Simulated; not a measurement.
**CHGeSi (quartet): from a generated start to a stationary point**

Aim: relax a generated start of CHGeSi (quartet) and see which bonds hold.

Method: UKS PBE0/def2-TZVP; program: unnamed code, Gaussian basis.

**1. Where the work starts**

4 atoms, charge 0, spin multiplicity 4.

Atoms are counted from 1 here; the program's logs count them from 0.

Bond lengths: Ge1–C2 1.860 Å, Ge1–Si3 2.565 Å, C2–Si3 1.911 Å, C2–H4 1.081 Å. Angles: C2–Ge1–Si3 48.0°, Ge1–C2–Si3 85.7°, Ge1–C2–H4 151.3°, Si3–C2–H4 123.0°, Ge1–Si3–C2 46.3°.

The start was built by rule and, where that kept it together, relaxed with GFN2-xTB. Sticks and bond lists go by distance. No spin-orbit coupling is included. 

**2. The run**

Contents of in.yaml:

```yaml
crystal:
  periodic: [false, false, false]
  atoms:
    - {symbol: Ge, position_ang: [-0.774843, -0.181291, -0.001969]}
    - {symbol: C, position_ang: [0.445161, 1.222949, 0.010665]}
    - {symbol: Si, position_ang: [1.789434, -0.135914, -0.000179]}
    - {symbol: H, position_ang: [0.675409, 2.279597, 0.019796]}
basis:
  gaussian: {orbitals: def2-TZVP}
magnetization: {spin_polarized: true, initial_magnetization: 3}
hamiltonian: {xc: pbe0}
relax: {f_tol: 0.004, max_steps: 80}
```

Run with:

```sh
dft run in.yaml --threads 1 --pin off --events-out ev --progress --plain --max-ram 2176MiB
```

Log:

```text
Functional definition: PBE0
  name "PBE0"
  cite "Adamo & Barone, J. Chem. Phys. 110, 6158 (1999) doi:10.1063/1.478522"
  cite "Perdew, Burke & Ernzerhof, Phys. Rev. Lett. 77, 3865 (1996) doi:10.1103/PhysRevLett.77.3865"
  parent pbe
  parameter a = 0.25
  parameter kappa = 0.804
  parameter beta = 0.06672455060314922
  exchange = (1 - a)*pbe_x(kappa = kappa, mu = beta*pi^2/3) + a*exact_x
  correlation = pbe_c(beta = beta)
893 factors; their error is unknown
mean field evaluation 1: about -65421.0735 eV, gradient 4.6e1 eV
mean field evaluation 2: about -65376.2752 eV, gradient 8.2e1 eV
mean field evaluation 4: about -65431.2786 eV, gradient 1.2e1 eV
mean field evaluation 8: about -65432.4304 eV, gradient 2.9e-1 eV
mean field evaluation 16: about -65432.7421 eV, gradient 1.8e-2 eV
mean field evaluation 32: about -65432.5834 eV, gradient 1.0e0 eV
mean field -65432.74209917 eV, -2404.6089202390 hartree, gradient 2.8e-5 eV, S^2 3.767569; 5 other end points of the search recorded, 0 dependent functions left out
the calculation of the forces begins
reference -65432.74212213 eV, -2404.6089210826 hartree; 28, 25 occupied and 94, 97 virtual orbitals, 893 factors
relax step   1: F+E_penalty+E_count = -65432.74209917 eV  Δ(F+E_penalty+E_count) = +0.000e0 eV  max|allowed force component| = 9.091e-1 eV/Å  Δτ_max = 0.0000 Å  (109 SCF iters, accepted)
these checks for a lower state are left out or cut short: starts, cluster_reference, orbital_swaps, neighbouring_geometries, increment
893 factors; their error is unknown
mean field -65432.76006145 eV, -2404.6095803406 hartree, gradient 2.3e-5 eV, S^2 3.768238; 0 other end points of the search recorded, 0 dependent functions left out
the calculation of the forces begins
reference -65432.76008434 eV, -2404.6095811818 hartree; 28, 25 occupied and 94, 97 virtual orbitals, 893 factors
relax step   2: F+E_penalty+E_count = -65432.76006145 eV  Δ(F+E_penalty+E_count) = -1.796e-2 eV  max|allowed force component| = 4.364e-1 eV/Å  Δτ_max = 0.0154 Å  (75 SCF iters, accepted)
these checks for a lower state are left out or cut short: starts, cluster_reference, orbital_swaps, neighbouring_geometries, increment
893 factors; their error is unknown
mean field -65432.77815575 eV, -2404.6102452939 hartree, gradient 2.0e-5 eV, S^2 3.779599; 0 other end points of the search recorded, 0 dependent functions left out
the calculation of the forces begins
reference -65432.77817868 eV, -2404.6102461366 hartree; 28, 25 occupied and 94, 97 virtual orbitals, 893 factors
relax step   3: F+E_penalty+E_count = -65432.77815575 eV  Δ(F+E_penalty+E_count) = -1.809e-2 eV  max|allowed force component| = 3.025e-1 eV/Å  Δτ_max = 0.0393 Å  (57 SCF iters, accepted)
these checks for a lower state are left out or cut short: starts, cluster_reference, orbital_swaps, neighbouring_geometries, increment
893 factors; their error is unknown
mean field evaluation 64: about -65432.4652 eV, gradient 2.2e0 eV
mean field -65432.78668773 eV, -2404.6105588384 hartree, gradient 1.8e-5 eV, S^2 3.792925; 0 other end points of the search recorded, 0 dependent functions left out
the calculation of the forces begins
reference -65432.78671092 eV, -2404.6105596904 hartree; 28, 25 occupied and 94, 97 virtual orbitals, 893 factors
relax step   4: F+E_penalty+E_count = -65432.78668773 eV  Δ(F+E_penalty+E_count) = -8.532e-3 eV  max|allowed force component| = 3.168e-1 eV/Å  Δτ_max = 0.0250 Å  (59 SCF iters, accepted)
these checks for a lower state are left out or cut short: starts, cluster_reference, orbital_swaps, neighbouring_geometries, increment
893 factors; their error is unknown
mean field -65432.81211363 eV, -2404.6114932228 hartree, gradient 2.6e-5 eV, S^2 3.775991; 0 other end points of the search recorded, 0 dependent functions left out
the calculation of the forces begins
reference -65432.81213765 eV, -2404.6114941057 hartree; 28, 25 occupied and 94, 97 virtual orbitals, 893 factors
relax step   5: F+E_penalty+E_count = -65432.81211363 eV  Δ(F+E_penalty+E_count) = -2.543e-2 eV  max|allowed force component| = 1.303e0 eV/Å  Δτ_max = 0.0948 Å  (69 SCF iters, accepted)
these checks for a lower state are left out or cut short: starts, cluster_reference, orbital_swaps, neighbouring_geometries, increment
893 factors; their error is unknown
mean field -65432.83866160 eV, -2404.6124688427 hartree, gradient 1.9e-5 eV, S^2 3.777021; 0 other end points of the search recorded, 0 dependent functions left out
the calculation of the forces begins
reference -65432.83868546 eV, -2404.6124697197 hartree; 28, 25 occupied and 94, 97 virtual orbitals, 893 factors
relax step   6: F+E_penalty+E_count = -65432.83866160 eV  Δ(F+E_penalty+E_count) = -2.655e-2 eV  max|allowed force component| = 6.971e-1 eV/Å  Δτ_max = 0.0382 Å  (57 SCF iters, accepted)
these checks for a lower state are left out or cut short: starts, cluster_reference, orbital_swaps, neighbouring_geometries, increment
893 factors; their error is unknown
mean field evaluation 96: about -65432.5547 eV, gradient 7.5e-1 eV
mean field -65432.87109315 eV, -2404.6136606803 hartree, gradient 7.2e-6 eV, S^2 3.780375; 0 other end points of the search recorded, 0 dependent functions left out
the calculation of the forces begins
reference -65432.87111582 eV, -2404.6136615136 hartree; 28, 25 occupied and 94, 97 virtual orbitals, 893 factors
relax step   7: F+E_penalty+E_count = -65432.87109315 eV  Δ(F+E_penalty+E_count) = -3.243e-2 eV  max|allowed force component| = 1.531e0 eV/Å  Δτ_max = 0.1819 Å  (75 SCF iters, accepted)
these checks for a lower state are left out or cut short: starts, cluster_reference, orbital_swaps, neighbouring_geometries, increment
893 factors; their error is unknown
mean field -65432.91767191 eV, -2404.6153724182 hartree, gradient 2.7e-5 eV, S^2 3.766464; 0 other end points of the search recorded, 0 dependent functions left out
the calculation of the forces begins
reference -65432.91769445 eV, -2404.6153732464 hartree; 28, 25 occupied and 94, 97 virtual orbitals, 893 factors
relax step   8: F+E_penalty+E_count = -65432.91767191 eV  Δ(F+E_penalty+E_count) = -4.658e-2 eV  max|allowed force component| = 7.234e-1 eV/Å  Δτ_max = 0.0843 Å  (57 SCF iters, accepted)
these checks for a lower state are left out or cut short: starts, cluster_reference, orbital_swaps, neighbouring_geometries, increment
893 factors; their error is unknown
mean field -65432.92348704 eV, -2404.6155861204 hartree, gradient 2.5e-5 eV, S^2 3.764629; 0 other end points of the search recorded, 0 dependent functions left out
the calculation of the forces begins
reference -65432.92350955 eV, -2404.6155869474 hartree; 28, 25 occupied and 94, 97 virtual orbitals, 893 factors
relax step   9: F+E_penalty+E_count = -65432.92348704 eV  Δ(F+E_penalty+E_count) = -5.815e-3 eV  max|allowed force component| = 2.118e-1 eV/Å  Δτ_max = 0.0302 Å  (52 SCF iters, accepted)
these checks for a lower state are left out or cut short: starts, cluster_reference, orbital_swaps, neighbouring_geometries, increment
893 factors; their error is unknown
mean field evaluation 128: about -65432.9319 eV, gradient 1.5e-4 eV
mean field -65432.93194437 eV, -2404.6158969215 hartree, gradient 2.1e-5 eV, S^2 3.782215; 0 other end points of the search recorded, 0 dependent functions left out
the calculation of the forces begins
reference -65432.93196683 eV, -2404.6158977467 hartree; 28, 25 occupied and 94, 97 virtual orbitals, 893 factors
relax step  10: F+E_penalty+E_count = -65432.93194437 eV  Δ(F+E_penalty+E_count) = -8.457e-3 eV  max|allowed force component| = 2.681e-1 eV/Å  Δτ_max = 0.0755 Å  (54 SCF iters, accepted)
these checks for a lower state are left out or cut short: starts, cluster_reference, orbital_swaps, neighbouring_geometries, increment
893 factors; their error is unknown
mean field -65432.93732050 eV, -2404.6160944903 hartree, gradient 7.7e-6 eV, S^2 3.777451; 0 other end points of the search recorded, 0 dependent functions left out
the calculation of the forces begins
reference -65432.93734300 eV, -2404.6160953175 hartree; 28, 25 occupied and 94, 97 virtual orbitals, 893 factors
relax step  11: F+E_penalty+E_count = -65432.93732050 eV  Δ(F+E_penalty+E_count) = -5.376e-3 eV  max|allowed force component| = 3.498e-2 eV/Å  Δτ_max = 0.0253 Å  (53 SCF iters, accepted)
these checks for a lower state are left out or cut short: starts, cluster_reference, orbital_swaps, neighbouring_geometries, increment
893 factors; their error is unknown
mean field -65432.93741137 eV, -2404.6160978298 hartree, gradient 2.6e-5 eV, S^2 3.777481; 0 other end points of the search recorded, 0 dependent functions left out
the calculation of the forces begins
reference -65432.93743387 eV, -2404.6160986568 hartree; 28, 25 occupied and 94, 97 virtual orbitals, 893 factors
relax step  12: F+E_penalty+E_count = -65432.93741137 eV  Δ(F+E_penalty+E_count) = -9.087e-5 eV  max|allowed force component| = 3.697e-3 eV/Å  Δτ_max = 0.0036 Å  (51 SCF iters, accepted)
893 factors; their error is unknown
mean field evaluation 160: about -65432.6074 eV, gradient 1.1e0 eV
mean field -65432.93741137 eV, -2404.6160978298 hartree, gradient 2.6e-5 eV, S^2 3.777481; 5 other end points of the search recorded, 0 dependent functions left out
the calculation of the forces begins
reference -65432.93743387 eV, -2404.6160986568 hartree; 28, 25 occupied and 94, 97 virtual orbitals, 893 factors
Total energy: -65432.93743387 eV, -2404.6160986568 hartree
Atom 0 at    -0.750510    -0.246732    -0.002516 Å, force    -0.003381    -0.001164    -0.000004 eV/Å
Atom 1 at     0.682511     1.271836     0.011236 Å, force     0.003697    -0.000667    -0.000057 eV/Å
Atom 2 at     1.639206    -0.186449    -0.000699 Å, force     0.001859    -0.001270     0.000005 eV/Å
Atom 3 at     0.563953     2.346686     0.020292 Å, force    -0.002175     0.003101     0.000056 eV/Å
Dipole moment:     0.065572     0.076394     0.000671 e Å
```

Wall time 1.9 min (1 thread of Arm Neoverse V2, shared host); peak memory 0.31 GiB.

Step by step:

| step | energy from step 1 (eV) | largest force component (eV/Å) |
| --- | --- | --- |
| 1 | 0.0000 | 0.9091 |
| 2 | -0.0180 | 0.4364 |
| 3 | -0.0361 | 0.3025 |
| 4 | -0.0446 | 0.3168 |
| 5 | -0.0700 | 1.3031 |
| 6 | -0.0966 | 0.6971 |
| 7 | -0.1290 | 1.5307 |
| 8 | -0.1756 | 0.7234 |
| 9 | -0.1814 | 0.2118 |
| 10 | -0.1898 | 0.2681 |
| 11 | -0.1952 | 0.0350 |
| 12 | -0.1953 | 0.0037 |

Bond lengths before and after, largest changes first:

| bond | before (Å) | after (Å) | change (Å) |
| --- | --- | --- | --- |
| Ge1–C2 | 1.860 | 2.088 | +0.228 |
| Ge1–Si3 | 2.565 | 2.390 | -0.174 |
| C2–Si3 | 1.911 | 1.744 | -0.167 |
| C2–H4 | 1.081 | 1.081 | -0.000 |

Mulliken charges at the end point, from the report:

| atom | value (e) |
| --- | --- |
| Ge1 | 0.05 |
| C2 | -0.32 |
| Si3 | 0.10 |
| H4 | 0.17 |

At the end: Bond lengths: Ge1–C2 2.088 Å, Ge1–Si3 2.390 Å, C2–Si3 1.744 Å, C2–H4 1.081 Å. Angles: C2–Ge1–Si3 45.2°, Ge1–C2–Si3 76.6°, Ge1–C2–H4 130.4°, Si3–C2–H4 153.0°, Ge1–Si3–C2 58.2°.

**3. Results**

| quantity | value |
| --- | --- |
| steps | 12 |
| energy gained | 0.195 eV |
| shift from the start (rms) | 0.162 Å |
| total energy | -65432.9374 eV |
| dipole moment | 0.48 D |
| ⟨S²⟩ | 3.777 |

In words: The bonds of the start are those of the end. Ge1–C2 went from 1.860 to 2.088 Å. No vibrations were run, so this is a stationary point, not a proven minimum, and this spin need not be the ground state's.
